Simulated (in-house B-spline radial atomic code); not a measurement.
**Ac¹¹⁺: excited configurations**

How much energy does it take to promote electrons of Ac¹¹⁺ to other shells? Each configuration is solved by itself and compared with the reference.

The numbers are computed with in-house B-spline radial atomic code version 1 (Dirac-Hartree-Fock, average of configuration, Fermi nucleus, basis-set limit), except any that are marked as measured or tabulated.

### 1 What is computed

| Item | Value |
| --- | --- |
| element | actinium (Z = 89) |
| charge | +11 |
| electrons | 78 |
| configuration | [Xe] 4f14 5d10 |
| Hamiltonian | Dirac-Coulomb |
| nucleus | Fermi, rms radius 5.670 fm |

Outer shells as boxes (Hund's rule):

[Xe] 4f14 5d10
```
[Xe] core
4f [↑↓][↑↓][↑↓][↑↓][↑↓][↑↓][↑↓]
5d [↑↓][↑↓][↑↓][↑↓][↑↓]
```

The run's settings:

```ini
Z = 89
electrons = 78.0
configuration = [Xe] 4f14 5d10
hamiltonian = dirac
method = hf
spin_polarised = False
nucleus = fermi
rms_radius = 5.669742287528599
mass_number = 227
atomic_mass = 227.027750594
speed_of_light = 137.035999084
```

The reference is known from an earlier run: -25733.051498 hartree in all. Up to eight levels, counted from the top:

```csv
orbital,occupation,energy (eV),<r> (bohr)
4d5/2,6,-817.46,0.3801
4f5/2,6,-488.61,0.3745
4f7/2,8,-479.53,0.3799
5s1/2,2,-439.51,0.7180
5p1/2,2,-378.77,0.7484
5p3/2,4,-334.39,0.8187
5d3/2,4,-240.82,0.9120
5d5/2,6,-234.05,0.9373
```

### 2 [Xe] 4f13 5d10 8s1

Changes to the settings of step 1:

```diff
@@ -2,3 +2,3 @@
 electrons = 78.0
-configuration = [Xe] 4f14 5d10
+configuration = [Xe] 4f13 5d10 8s1
 hamiltonian = dirac
```

Main fields of the result record, rounded:

```text
{
  "status": "converged",
  "iterations": 9,
  "energy [hartree]": {"total": -25718.1337856, "kinetic": 30927.2778301, "nuclear": -65343.5889859, "coulomb": 9129.33457489, "exact_exchange": -431.157204695},
  "breit [hartree]": {"gaunt": 37.21936, "retardation": -3.934944, "frequency_dependence": -0.8514737},
  "qed [hartree]": {"self_energy": 29.39483, "uehling": -6.976874, "wichmann_kroll": 0.3571207},
  "recoil [hartree]": 0.03598425,
  "total_with_corrections [hartree]": -25662.8897893,
  "orbitals [hartree, bohr; first row names the columns]": [
    ["name", "occ", "eps", "<r>"],
    ["1s1/2", 2.0, -3958.2606, 0.014332],
    ["2s1/2", 2.0, -742.45506, 0.059432],
    ["2p1/2", 2.0, -714.33381, 0.048397],
    ["2p3/2", 4.0, -594.7629, 0.058179],
    ["3s1/2", 2.0, -193.46161, 0.15442],
    ["3p1/2", 2.0, -180.74645, 0.14551],
    ["3p3/2", 4.0, -153.13662, 0.16308],
    ["3d3/2", 4.0, -132.91186, 0.14114],
    ["3d5/2", 6.0, -127.26442, 0.14638],
    ["4s1/2", 2.0, -54.803318, 0.33635],
    ["4p1/2", 2.0, -49.094261, 0.33546],
    ["4p3/2", 4.0, -41.86729, 0.36925],
    ["4d3/2", 4.0, -32.672446, 0.3674],
    ["4d5/2", 6.0, -31.316698, 0.37786],
    ["5s1/2", 2.0, -17.031581, 0.70911],
    ["5p1/2", 2.0, -14.766023, 0.73749],
    ["5p3/2", 4.0, -13.069969, 0.80516],
    ["4f5/2", 5.5714, -19.302984, 0.37005],
    ["4f7/2", 7.4286, -18.963084, 0.37522],
    ["5d3/2", 4.0, -9.5563092, 0.88954],
    ["5d5/2", 6.0, -9.290872, 0.91348],
    ["8s1/2", 1.0, -2.495687, 3.6448]
  ],
  "sum_r [bohr^k]": {"-1": 734.3082, "1": 33.37617, "2": 34.52553},
  "energy_minus_base [hartree]": 14.9177125,
  "energy_minus_base_with_corrections [hartree]": 14.9315224
}
```

It took 1.1 s on 1 thread, shared host.

energy_minus_base is the energy less that of the reference run.

### 3 Run with [Xe] 4f13 5d10 6g1

Changes to the settings of step 2:

```diff
@@ -2,3 +2,3 @@
 electrons = 78.0
-configuration = [Xe] 4f13 5d10 8s1
+configuration = [Xe] 4f13 5d10 6g1
 hamiltonian = dirac
```

Result record:

```text
{
  "status": "converged",
  "iterations": 9,
  "energy [hartree]": {"total": -25717.7516219, "kinetic": 30926.5279256, "nuclear": -65345.7893307, "coulomb": 9132.66156395, "exact_exchange": -431.151780806},
  "breit [hartree]": {"gaunt": 37.2176, "retardation": -3.934731, "frequency_dependence": -0.8515048},
  "qed [hartree]": {"self_energy": 29.39326, "uehling": -6.976503, "wichmann_kroll": 0.3571028},
  "recoil [hartree]": 0.03598429,
  "total_with_corrections [hartree]": -25662.5104072,
  "orbitals [hartree, bohr; first row names the columns]": [
    ["name", "occ", "eps", "<r>"],
    ["1s1/2", 2.0, -3958.2295, 0.014332],
    ["2s1/2", 2.0, -742.41937, 0.059432],
    ["2p1/2", 2.0, -714.29951, 0.048397],
    ["2p3/2", 4.0, -594.7279, 0.058179],
    ["3s1/2", 2.0, -193.42152, 0.15442],
    ["3p1/2", 2.0, -180.70747, 0.14551],
    ["3p3/2", 4.0, -153.09706, 0.16307],
    ["3d3/2", 4.0, -132.87321, 0.14114],
    ["3d5/2", 6.0, -127.22557, 0.14638],
    ["4s1/2", 2.0, -54.757718, 0.33634],
    ["4p1/2", 2.0, -49.049847, 0.33545],
    ["4p3/2", 4.0, -41.822069, 0.36923],
    ["4d3/2", 4.0, -32.627651, 0.36737],
    ["4d5/2", 6.0, -31.271651, 0.37783],
    ["5s1/2", 2.0, -16.978808, 0.70923],
    ["5p1/2", 2.0, -14.715229, 0.73753],
    ["5p3/2", 4.0, -13.019244, 0.80526],
    ["4f5/2", 5.5714, -19.258584, 0.37],
    ["4f7/2", 7.4286, -18.91858, 0.37517],
    ["5d3/2", 4.0, -9.5073892, 0.88993],
    ["5d5/2", 6.0, -9.2421455, 0.91394],
    ["6g7/2", 0.44444, -2.1131384, 3.3134],
    ["6g9/2", 0.55556, -2.1141707, 3.3124]
  ],
  "sum_r [bohr^k]": {"-1": 734.3329, "1": 33.04821, "2": 32.46061},
  "energy_minus_base [hartree]": 15.2998761,
  "energy_minus_base_with_corrections [hartree]": 15.3109045
}
```

Run time: 1.4 s. Hardware: 1 thread, shared host.

### 4 [Xe] 4f13 5d10 7s1

Changes to the settings of step 3:

```diff
@@ -2,3 +2,3 @@
 electrons = 78.0
-configuration = [Xe] 4f13 5d10 6g1
+configuration = [Xe] 4f13 5d10 7s1
 hamiltonian = dirac
```

Result record:

```text
{
  "status": "converged",
  "iterations": 9,
  "energy [hartree]": {"total": -25719.4389541, "kinetic": 30928.8940665, "nuclear": -65357.5736618, "coulomb": 9140.43439258, "exact_exchange": -431.193751381},
  "breit [hartree]": {"gaunt": 37.22046, "retardation": -3.935063, "frequency_dependence": -0.8514362},
  "qed [hartree]": {"self_energy": 29.39622, "uehling": -6.977209, "wichmann_kroll": 0.357137},
  "recoil [hartree]": 0.03598613,
  "total_with_corrections [hartree]": -25664.1928653,
  "orbitals [hartree, bohr; first row names the columns]": [
    ["name", "occ", "eps", "<r>"],
    ["1s1/2", 2.0, -3958.1092, 0.014332],
    ["2s1/2", 2.0, -742.30693, 0.059432],
    ["2p1/2", 2.0, -714.18464, 0.048397],
    ["2p3/2", 4.0, -594.61415, 0.058179],
    ["3s1/2", 2.0, -193.3155, 0.15442],
    ["3p1/2", 2.0, -180.59949, 0.14551],
    ["3p3/2", 4.0, -152.98985, 0.16308],
    ["3d3/2", 4.0, -132.76468, 0.14114],
    ["3d5/2", 6.0, -127.1173, 0.14638],
    ["4s1/2", 2.0, -54.659645, 0.33634],
    ["4p1/2", 2.0, -48.949498, 0.33547],
    ["4p3/2", 4.0, -41.722951, 0.36926],
    ["4d3/2", 4.0, -32.527819, 0.36742],
    ["4d5/2", 6.0, -31.172194, 0.37788],
    ["5s1/2", 2.0, -16.894623, 0.70916],
    ["5p1/2", 2.0, -14.627612, 0.73774],
    ["5p3/2", 4.0, -12.933042, 0.80557],
    ["4f5/2", 5.5714, -19.158372, 0.37009],
    ["4f7/2", 7.4286, -18.818526, 0.37526],
    ["5d3/2", 4.0, -9.4210716, 0.89029],
    ["5d5/2", 6.0, -9.1562032, 0.91432],
    ["7s1/2", 1.0, -3.8014464, 2.4155]
  ],
  "sum_r [bohr^k]": {"-1": 734.4653, "1": 32.15794, "2": 26.27051},
  "energy_minus_base [hartree]": 13.6125439,
  "energy_minus_base_with_corrections [hartree]": 13.6284464
}
```

Wall time 1.1 s (1 thread, shared host).

### 5 [Kr] 4d10 4f14 5s2 5p5 5d10 9s1

Changes to the settings of step 4:

```diff
@@ -2,3 +2,3 @@
 electrons = 78.0
-configuration = [Xe] 4f13 5d10 7s1
+configuration = [Kr] 4d10 4f14 5s2 5p5 5d10 9s1
 hamiltonian = dirac
```

Result record:

```text
{
  "status": "converged",
  "iterations": 9,
  "energy [hartree]": {"total": -25722.0435323, "kinetic": 30926.9571591, "nuclear": -65379.3556524, "coulomb": 9162.79013332, "exact_exchange": -432.435172242},
  "breit [hartree]": {"gaunt": 37.18687, "retardation": -3.929343, "frequency_dependence": -0.8498021},
  "qed [hartree]": {"self_energy": 29.3871, "uehling": -6.975878, "wichmann_kroll": 0.3570652},
  "recoil [hartree]": 0.0359732,
  "total_with_corrections [hartree]": -25666.8315407,
  "orbitals [hartree, bohr; first row names the columns]": [
    ["name", "occ", "eps", "<r>"],
    ["1s1/2", 2.0, -3957.8192, 0.014332],
    ["2s1/2", 2.0, -741.89076, 0.059428],
    ["2p1/2", 2.0, -713.79244, 0.048393],
    ["2p3/2", 4.0, -594.19858, 0.058174],
    ["3s1/2", 2.0, -192.78662, 0.15443],
    ["3p1/2", 2.0, -180.07675, 0.14552],
    ["3p3/2", 4.0, -152.46653, 0.16311],
    ["3d3/2", 4.0, -132.25891, 0.14116],
    ["3d5/2", 6.0, -126.60858, 0.1464],
    ["4s1/2", 2.0, -54.300552, 0.3372],
    ["4p1/2", 2.0, -48.596907, 0.33671],
    ["4p3/2", 4.0, -41.422928, 0.37095],
    ["4d3/2", 4.0, -32.255738, 0.36907],
    ["4d5/2", 6.0, -30.914527, 0.37971],
    ["4f5/2", 6.0, -18.829563, 0.37375],
    ["4f7/2", 8.0, -18.495664, 0.3791],
    ["5s1/2", 2.0, -16.83184, 0.71373],
    ["5p1/2", 1.6667, -14.660766, 0.74286],
    ["5p3/2", 3.3333, -13.007216, 0.81094],
    ["5d3/2", 4.0, -9.5005425, 0.89932],
    ["5d5/2", 6.0, -9.2414231, 0.92323],
    ["9s1/2", 1.0, -1.7637255, 5.1348]
  ],
  "sum_r [bohr^k]": {"-1": 734.71, "1": 34.67404, "2": 48.88626},
  "energy_minus_base [hartree]": 11.0079658,
  "energy_minus_base_with_corrections [hartree]": 10.989771
}
```

Wall time 1.2 s (1 thread, shared host).

### 6 [Kr] 4d10 4f14 5s2 5p5 5d10 6p1

Changes to the settings of step 5:

```diff
@@ -2,3 +2,3 @@
 electrons = 78.0
-configuration = [Kr] 4d10 4f14 5s2 5p5 5d10 9s1
+configuration = [Kr] 4d10 4f14 5s2 5p5 5d10 6p1
 hamiltonian = dirac
```

Result record:

```text
{
  "status": "converged",
  "iterations": 9,
  "energy [hartree]": {"total": -25725.850061, "kinetic": 30931.0899069, "nuclear": -65419.9362975, "coulomb": 9195.57099007, "exact_exchange": -432.574660457},
  "breit [hartree]": {"gaunt": 37.1924, "retardation": -3.930216, "frequency_dependence": -0.8500955},
  "qed [hartree]": {"self_energy": 29.38683, "uehling": -6.975696, "wichmann_kroll": 0.3570577},
  "recoil [hartree]": 0.03597454,
  "total_with_corrections [hartree]": -25670.6338071,
  "orbitals [hartree, bohr; first row names the columns]": [
    ["name", "occ", "eps", "<r>"],
    ["1s1/2", 2.0, -3957.364, 0.014332],
    ["2s1/2", 2.0, -741.44722, 0.059428],
    ["2p1/2", 2.0, -713.34786, 0.048393],
    ["2p3/2", 4.0, -593.75566, 0.058174],
    ["3s1/2", 2.0, -192.35144, 0.15443],
    ["3p1/2", 2.0, -179.64223, 0.14552],
    ["3p3/2", 4.0, -152.03265, 0.16311],
    ["3d3/2", 4.0, -131.82291, 0.14116],
    ["3d5/2", 6.0, -126.17282, 0.14641],
    ["4s1/2", 2.0, -53.873329, 0.33722],
    ["4p1/2", 2.0, -48.171002, 0.33672],
    ["4p3/2", 4.0, -40.998206, 0.37098],
    ["4d3/2", 4.0, -31.829131, 0.36914],
    ["4d5/2", 6.0, -30.488254, 0.37979],
    ["4f5/2", 6.0, -18.403109, 0.37389],
    ["4f7/2", 8.0, -18.069332, 0.37925],
    ["5s1/2", 2.0, -16.427094, 0.71418],
    ["5p1/2", 1.6667, -14.25927, 0.74332],
    ["5p3/2", 3.3333, -12.609901, 0.81197],
    ["5d3/2", 4.0, -9.1085352, 0.90307],
    ["5d5/2", 6.0, -8.8506725, 0.92726],
    ["6p1/2", 0.33333, -5.8510709, 1.524],
    ["6p3/2", 0.66667, -5.4366584, 1.6434]
  ],
  "sum_r [bohr^k]": {"-1": 735.166, "1": 31.19005, "2": 22.55841},
  "energy_minus_base [hartree]": 7.20143702,
  "energy_minus_base_with_corrections [hartree]": 7.18750464
}
```

It took 1.1 s on 1 thread, shared host.

### 7 All configurations in order

| net move | configuration | energy above the reference (eV) | with Breit, QED, recoil (eV) | largest <r> (bohr) |
| --- | --- | --- | --- | --- |
| 5p → 6p | [Kr] 4d10 4f14 5s2 5p5 5d10 6p1 | 195.96 | 195.58 | 1.64 |
| 5p → 9s | [Kr] 4d10 4f14 5s2 5p5 5d10 9s1 | 299.54 | 299.05 | 5.13 |
| 4f → 7s | [Xe] 4f13 5d10 7s1 | 370.42 | 370.85 | 2.42 |
| 4f → 8s | [Xe] 4f13 5d10 8s1 | 405.93 | 406.31 | 3.64 |
| 4f → 6g | [Xe] 4f13 5d10 6g1 | 416.33 | 416.63 | 3.31 |

Quantum defects of the promoted electron, δ = n − ζ/√(−2ε) with ζ = 12 and ε its orbital energy in hartree:

| promotion | δ |
| --- | --- |
| 5p → 6p | 2.406 |
| 5p → 9s | 2.611 |
| 4f → 7s | 2.648 |
| 4f → 8s | 2.629 |
| 4f → 6g | 0.164 |

**Reading.** At the bottom stands 5p → 6p (195.96 eV), at the top 4f → 6g (416.33 eV). Koopmans' estimate of the ionisation threshold is 234.05 eV; 4 configurations exceed it by over 2 % and could autoionise. Of those tabulated, the defect is largest for 7s (2.65) and least for 6g (0.16): low angular momentum penetrates the core, high angular momentum stays outside it. Two partly filled shells share a symmetry and can mix in the average, which may lower the energy, for: 5p → 6p. These are averages over configurations, without correlation, not spectroscopic levels.
